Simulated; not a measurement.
# AlInSb2: shifting one sublattice, part 2 of 2

Aim: for AlInSb2, measure how stiffly every In atom is held.

DFT PBE, scalar-relativistic, plane waves, PAW.

## (7) x = -0.250 Å

input.yaml

```yaml
crystal:
  lattice:
    - [4.50616554, 0.0, 0.0]
    - [0.0, 4.50616554, 0.0]
    - [0.0, 0.0, 6.34882299]
  atoms:
    - { symbol: Al, position: [0.0, 0.0, 0.0] }
    - { symbol: In, position: [0.4607700397, 0.4607700397, 0.5] }
    - { symbol: Sb, position: [0.0, 0.5, 0.23336537] }
    - { symbol: Sb, position: [0.5, 0.0, 0.76663463] }
basis:
  ecutwfc: 350.0
kpoints:
  mp_grid: { grid: [4, 4, 4] }
hamiltonian:
  xc: pbe
scf:
  occupations: { method: gaussian, width: 0.05 }
output:
  forces: true
  stress: true
  eigenvalues: true
```

Command:

```bash
$ dft run input.yaml --threads 1 --pin off --max-ram 2560MiB --backend cpu --events-out ev --progress --plain --runs-dir out
```

The log of the run (excerpt; [...] marks lines left out):

```text
[...]
SCF converged after 7 iterations
Free energy (F): -19104.561855 eV
[...]
E sigma→0 (E₀):  -19104.561855 eV
Entropy (-TS):   -0.000000 eV (-0.000 meV/atom)
Fermi energy:    6.924792 eV
[...]
--- Forces (eV/Å), atoms counted from 1 ---
  atom   1  Al     0.10238802     0.10238802     0.00000000
  atom   2  In     1.08507192     1.08507192     0.00000000
  atom   3  Sb    -1.14893612    -0.03852292    -0.29788487
  atom   4  Sb    -0.03852292    -1.14893612     0.29788487
[...]
--- Stress (GPa, compression-positive) ---
        1.754339      -0.390608       1.731941
       -0.390608       1.754339      -1.731941
        1.731941      -1.731941       1.876440
  P = ⅓ Tr σ = 1.7950 GPa (17.950 kbar)
--- Band table (eV; the first three rows and the last of 24) ---
  k-point 0: bands = ["-21.7992", "-21.7976", "-21.7751", "-21.7742", "-21.7674", "-21.7670", "-21.7434", "-21.7430", "-21.7371", "-21.7350", "-7.9755", "-7.9286", "-7.8785", "-7.8512", "-7.8320", "-3.9995", "-2.1070", "0.9314", "4.3640", "4.3685", "6.2246", "6.6407", "6.7788", "7.0708", [...]
[...]
```

It took 6.3 s on 1 thread of Arm Neoverse V2, shared host; peak memory 0.33 GiB.

## (8) x = 0.125 Å

input.yaml: that of step 7 with these lines changed.

```diff
@@ -7,3 +7,3 @@
     - { symbol: Al, position: [0.0, 0.0, 0.0] }
-    - { symbol: In, position: [0.4607700397, 0.4607700397, 0.5] }
+    - { symbol: In, position: [0.5196149802, 0.5196149802, 0.5] }
     - { symbol: Sb, position: [0.0, 0.5, 0.23336537] }
```

Command:

```bash
$ dft run input.yaml --threads 1 --pin off --max-ram 2560MiB --backend cpu --events-out ev --progress --plain --runs-dir out
```

The log of the run (excerpt; [...] marks lines left out):

```text
Warning: basis.ecutwfc = 350 eV is below the records' recommended 420 eV, and the density's cutoff is lower with it unless basis.ecutrho_ratio is high enough to keep the records' density cutoff: compare with a run at a higher cutoff
Warning: RAYON_NUM_THREADS=1 ignored (pool sized by the plan → 1); use --threads N
[...]
Pseudopotentials: kind: paw
Pseudopotential: Al, paw, valence charge 3, recommended cutoff 420 eV (normal), Al.paw
Pseudopotential: In, paw, valence charge 13, recommended cutoff 420 eV (normal), In.paw
Pseudopotential: Sb, paw, valence charge 15, recommended cutoff 420 eV (normal), Sb.paw
Functional definition: PBE
[...]
Crystal: 4 atoms, lattice volume = 128.916 Å³
Basis set: ecut = 350 eV, 1923 PW (Γ), exchange–correlation on 60×60×80 points (8 copies of the dense FFT grid, shifted against one another)
Bands: 28, of which v1, the nominal top of the filled ones, is band 23 counted from 1 (22 counted from 0)
Symmetry: 2 space group operations
Space group: C2 (ITA 5), of the structure as read, at distance tolerance 5.1e-5 Å
k-points: 24 of 64 (time reversal used)
[...]
SCF iter   1: F=—  HF=-19104.711469 eV  |F-HF|=—  |Δ(HF+E_count)|=         —  Δρ=1.49e-3  dr2=5.10e-3  ethr=1.77e-3  ⟨swp⟩=7.7  Hψ=3225  notcnv=0
[...]
SCF iter   7: F=-19104.707682 eV  HF=-19104.707682 eV  |F-HF|=5.05e-8  |Δ(HF+E_count)|=   3.93e-7  Δρ=4.08e-6  dr2=2.51e-8  ethr=2.17e-10  ⟨swp⟩=7.2  Hψ=3058  notcnv=0
[...]
SCF converged after 7 iterations
Free energy (F): -19104.707682 eV
[...]
E sigma→0 (E₀):  -19104.707682 eV
Fermi energy:    6.864469 eV
[...]
--- Forces (eV/Å), atoms counted from 1 ---
  atom   1  Al    -0.05165985    -0.05165985     0.00000000
  atom   2  In    -0.55735066    -0.55735066     0.00000000
  atom   3  Sb     0.58031423     0.02869742    -0.14659029
  atom   4  Sb     0.02869742     0.58031423     0.14659029
[...]
--- Stress (GPa, compression-positive) ---
        1.493580      -0.098822      -0.859247
       -0.098822       1.493580       0.859247
       -0.859247       0.859247       1.217437
  P = ⅓ Tr σ = 1.4015 GPa (14.015 kbar)
--- Band table (eV; the first three rows and the last of 24) ---
[... band rows left out ...]
[...]
```

Wall time 6.3 s (1 thread of Arm Neoverse V2, shared host); peak memory 0.33 GiB.

## (9) x = 0.438 Å

input.yaml: that of step 8 with these lines changed.

```diff
@@ -7,3 +7,3 @@
     - { symbol: Al, position: [0.0, 0.0, 0.0] }
-    - { symbol: In, position: [0.5196149802, 0.5196149802, 0.5] }
+    - { symbol: In, position: [0.5686524305, 0.5686524305, 0.5] }
     - { symbol: Sb, position: [0.0, 0.5, 0.23336537] }
```

Command:

```bash
$ dft run input.yaml --threads 1 --pin off --max-ram 2560MiB --backend cpu --events-out ev --progress --plain --runs-dir out
```

The log of the run (excerpt; [...] marks lines left out):

```text
[...]
SCF converged after 7 iterations
Free energy (F): -19104.181061 eV
[...]
E sigma→0 (E₀):  -19104.181056 eV
Entropy (-TS):   -0.000009 eV (-0.002 meV/atom)
Fermi energy:    7.019905 eV
[...]
--- Forces (eV/Å), atoms counted from 1 ---
  atom   1  Al    -0.17471207    -0.17471207     0.00000000
  atom   2  In    -1.75702140    -1.75702140     0.00000000
  atom   3  Sb     1.95099905    -0.01926592    -0.69470244
  atom   4  Sb    -0.01926592     1.95099905     0.69470244
[...]
--- Stress (GPa, compression-positive) ---
        2.455424      -1.153053      -3.086510
       -1.153053       2.455424       3.086510
       -3.086511       3.086511       3.634335
  P = ⅓ Tr σ = 2.8484 GPa (28.484 kbar)
--- Band table (eV; the first three rows and the last of 24) ---
  k-point 0: bands = ["-21.8247", "-21.8212", "-21.7885", "-21.7881", "-21.7701", "-21.7700", "-21.7316", "-21.7308", "-21.7262", "-21.7240", "-8.1191", "-8.1129", "-7.9814", "-7.9776", "-7.9461", "-4.0088", "-2.1475", "0.8767", "4.3789", "4.3983", "6.0007", "6.6983", "6.9132", "7.1266", [...]
[...]
```

It took 6.7 s on 1 thread of Arm Neoverse V2, shared host; peak memory 0.33 GiB.

## (10) At x = 0.312 Å

input.yaml: that of step 9 with these lines changed.

```diff
@@ -7,3 +7,3 @@
     - { symbol: Al, position: [0.0, 0.0, 0.0] }
-    - { symbol: In, position: [0.5686524305, 0.5686524305, 0.5] }
+    - { symbol: In, position: [0.5490374504, 0.5490374504, 0.5] }
     - { symbol: Sb, position: [0.0, 0.5, 0.23336537] }
```

Command:

```bash
$ dft run input.yaml --threads 1 --pin off --max-ram 2560MiB --backend cpu --events-out ev --progress --plain --runs-dir out
```

The log of the run (excerpt; [...] marks lines left out):

```text
[...]
SCF converged after 7 iterations
Free energy (F): -19104.455065 eV
[...]
E sigma→0 (E₀):  -19104.455065 eV
Entropy (-TS):   -0.000001 eV (-0.000 meV/atom)
Fermi energy:    6.956043 eV
[...]
--- Forces (eV/Å), atoms counted from 1 ---
  atom   1  Al    -0.12712526    -0.12712526     0.00000000
  atom   2  In    -1.32855028    -1.32855028     0.00000000
  atom   3  Sb     1.42486427     0.03080501    -0.40897318
  atom   4  Sb     0.03080501     1.42486427     0.40897318
[...]
--- Stress (GPa, compression-positive) ---
        1.948113      -0.604582      -2.176623
       -0.604582       1.948113       2.176623
       -2.176623       2.176623       2.364211
  P = ⅓ Tr σ = 2.0868 GPa (20.868 kbar)
--- Band table (eV; the first three rows and the last of 24) ---
  k-point 0: bands = ["-21.8071", "-21.8050", "-21.7792", "-21.7786", "-21.7682", "-21.7680", "-21.7396", "-21.7390", "-21.7337", "-21.7315", "-8.0177", "-7.9806", "-7.9059", "-7.8881", "-7.8647", "-4.0023", "-2.1181", "0.9154", "4.3686", "4.3765", "6.1512", "6.6595", "6.8279", "7.0842", [...]
[...]
```

It took 6.5 s on 1 thread of Arm Neoverse V2, shared host; peak memory 0.33 GiB.

## (11) Point x = 0.188 Å

input.yaml: that of step 10 with these lines changed.

```diff
@@ -7,3 +7,3 @@
     - { symbol: Al, position: [0.0, 0.0, 0.0] }
-    - { symbol: In, position: [0.5490374504, 0.5490374504, 0.5] }
+    - { symbol: In, position: [0.5294224702, 0.5294224702, 0.5] }
     - { symbol: Sb, position: [0.0, 0.5, 0.23336537] }
```

Command:

```bash
$ dft run input.yaml --threads 1 --pin off --max-ram 2560MiB --backend cpu --events-out ev --progress --plain --runs-dir out
```

The log of the run (excerpt; [...] marks lines left out):

```text
[...]
SCF converged after 7 iterations
Free energy (F): -19104.646443 eV
[...]
E sigma→0 (E₀):  -19104.646443 eV
Entropy (-TS):   -0.000000 eV (-0.000 meV/atom)
Fermi energy:    6.894056 eV
[...]
--- Forces (eV/Å), atoms counted from 1 ---
  atom   1  Al    -0.07719555    -0.07719555     0.00000000
  atom   2  In    -0.82677459    -0.82677459     0.00000000
  atom   3  Sb     0.86685852     0.03711323    -0.21006227
  atom   4  Sb     0.03711323     0.86685852     0.21006227
[...]
--- Stress (GPa, compression-positive) ---
        1.602536      -0.221271      -1.293180
       -0.221271       1.602536       1.293180
       -1.293180       1.293180       1.493162
  P = ⅓ Tr σ = 1.5661 GPa (15.661 kbar)
--- Band table (eV; the first three rows and the last of 24) ---
  k-point 0: bands = ["-21.7919", "-21.7908", "-21.7717", "-21.7706", "-21.7665", "-21.7659", "-21.7471", "-21.7468", "-21.7403", "-21.7382", "-7.9407", "-7.8872", "-7.8576", "-7.8221", "-7.8059", "-3.9971", "-2.0984", "0.9444", "4.3601", "4.3624", "6.2957", "6.6245", "6.7266", "7.0615", [...]
[...]
```

Run time: 5.7 s. Hardware: 1 thread of Arm Neoverse V2, shared host; peak memory 0.33 GiB.

## (12) x = 0.062 Å

input.yaml: that of step 11 with these lines changed.

```diff
@@ -7,3 +7,3 @@
     - { symbol: Al, position: [0.0, 0.0, 0.0] }
-    - { symbol: In, position: [0.5294224702, 0.5294224702, 0.5] }
+    - { symbol: In, position: [0.5098074901, 0.5098074901, 0.5] }
     - { symbol: Sb, position: [0.0, 0.5, 0.23336537] }
```

Command:

```bash
$ dft run input.yaml --threads 1 --pin off --max-ram 2560MiB --backend cpu --events-out ev --progress --plain --runs-dir out
```

The log of the run (excerpt; [...] marks lines left out):

```text
Warning: basis.ecutwfc = 350 eV is below the records' recommended 420 eV, and the density's cutoff is lower with it unless basis.ecutrho_ratio is high enough to keep the records' density cutoff: compare with a run at a higher cutoff
Warning: RAYON_NUM_THREADS=1 ignored (pool sized by the plan → 1); use --threads N
[...]
Pseudopotentials: kind: paw
Pseudopotential: Al, paw, valence charge 3, recommended cutoff 420 eV (normal), Al.paw
Pseudopotential: In, paw, valence charge 13, recommended cutoff 420 eV (normal), In.paw
Pseudopotential: Sb, paw, valence charge 15, recommended cutoff 420 eV (normal), Sb.paw
Functional definition: PBE
[...]
Crystal: 4 atoms, lattice volume = 128.916 Å³
Basis set: ecut = 350 eV, 1923 PW (Γ), exchange–correlation on 60×60×80 points (8 copies of the dense FFT grid, shifted against one another)
Bands: 28, of which v1, the nominal top of the filled ones, is band 23 counted from 1 (22 counted from 0)
Symmetry: 2 space group operations
Space group: C2 (ITA 5), of the structure as read, at distance tolerance 5.1e-5 Å
k-points: 24 of 64 (time reversal used)
[...]
SCF iter   1: F=—  HF=-19104.748452 eV  |F-HF|=—  |Δ(HF+E_count)|=         —  Δρ=1.50e-3  dr2=5.26e-3  ethr=1.77e-3  ⟨swp⟩=7.4  Hψ=3196  notcnv=0
[...]
SCF iter   7: F=-19104.744752 eV  HF=-19104.744752 eV  |F-HF|=5.27e-8  |Δ(HF+E_count)|=   4.17e-7  Δρ=4.01e-6  dr2=2.48e-8  ethr=2.17e-10  ⟨swp⟩=7.2  Hψ=3085  notcnv=0
[...]
SCF converged after 7 iterations
Free energy (F): -19104.744752 eV
[...]
E sigma→0 (E₀):  -19104.744752 eV
Fermi energy:    6.838699 eV
[...]
--- Forces (eV/Å), atoms counted from 1 ---
  atom   1  Al    -0.02588995    -0.02588995     0.00000000
  atom   2  In    -0.28052148    -0.28052148     0.00000000
  atom   3  Sb     0.29086947     0.01554256    -0.10821521
  atom   4  Sb     0.01554256     0.29086947     0.10821521
[...]
--- Stress (GPa, compression-positive) ---
        1.427987      -0.024776      -0.428734
       -0.024776       1.427987       0.428734
       -0.428734       0.428734       1.051239
  P = ⅓ Tr σ = 1.3024 GPa (13.024 kbar)
--- Band table (eV; the first three rows and the last of 24) ---
[... band rows left out ...]
[...]
```

It took 6.8 s on 1 thread of Arm Neoverse V2, shared host; peak memory 0.34 GiB.

## (13) All points together

All points in order; energies are free energies above the reference cell:

```csv
x (Å),ΔE (meV/cell),force on the moved atoms (eV/Å),pressure (GPa),gap on the mesh (eV)
-0.500,739.5,2.738,3.3,0.21
-0.250,195.3,1.535,1.8,0.29
0.000,0.0,0.000,1.3,0.45
0.062,12.4,-0.397,1.3,0.43
0.125,49.5,-0.788,1.4,0.38
0.188,110.7,-1.169,1.6,0.33
0.312,302.1,-1.879,2.1,0.26
0.375,429.6,-2.197,2.4,0.23
0.438,576.1,-2.485,2.8,0.21
```

Not run, since symmetry makes them alike: 0.500 repeats -0.500, -0.375 repeats 0.375, 0.250 repeats -0.250, -0.125 repeats 0.125. Energy, pressure and gap are the same there.

## (14) Results

What follows sums up all 2 parts.

| quantity | value |
| --- | --- |
| force constant along x, from the points at -0.250, 0 and 0.062 Å | 6.31 eV/Å² |

**Reading.** Cutoff, mesh or smearing here differ from converged choices, so read the numbers with care. The restoring force grows by 6.31 eV/Å per Å near the site; for the mass of In against a rigid frame that is a vibration of about 122 cm⁻¹. The step of 0.25 Å is wide, so anharmonic terms mix in. No sampled point lies below the undisturbed cell. The gap on the mesh stays between 0.21 and 0.45 eV. Spin-orbit coupling is left out, which matters for the bands of Sb. The settings are coarse, so take the values as rough.
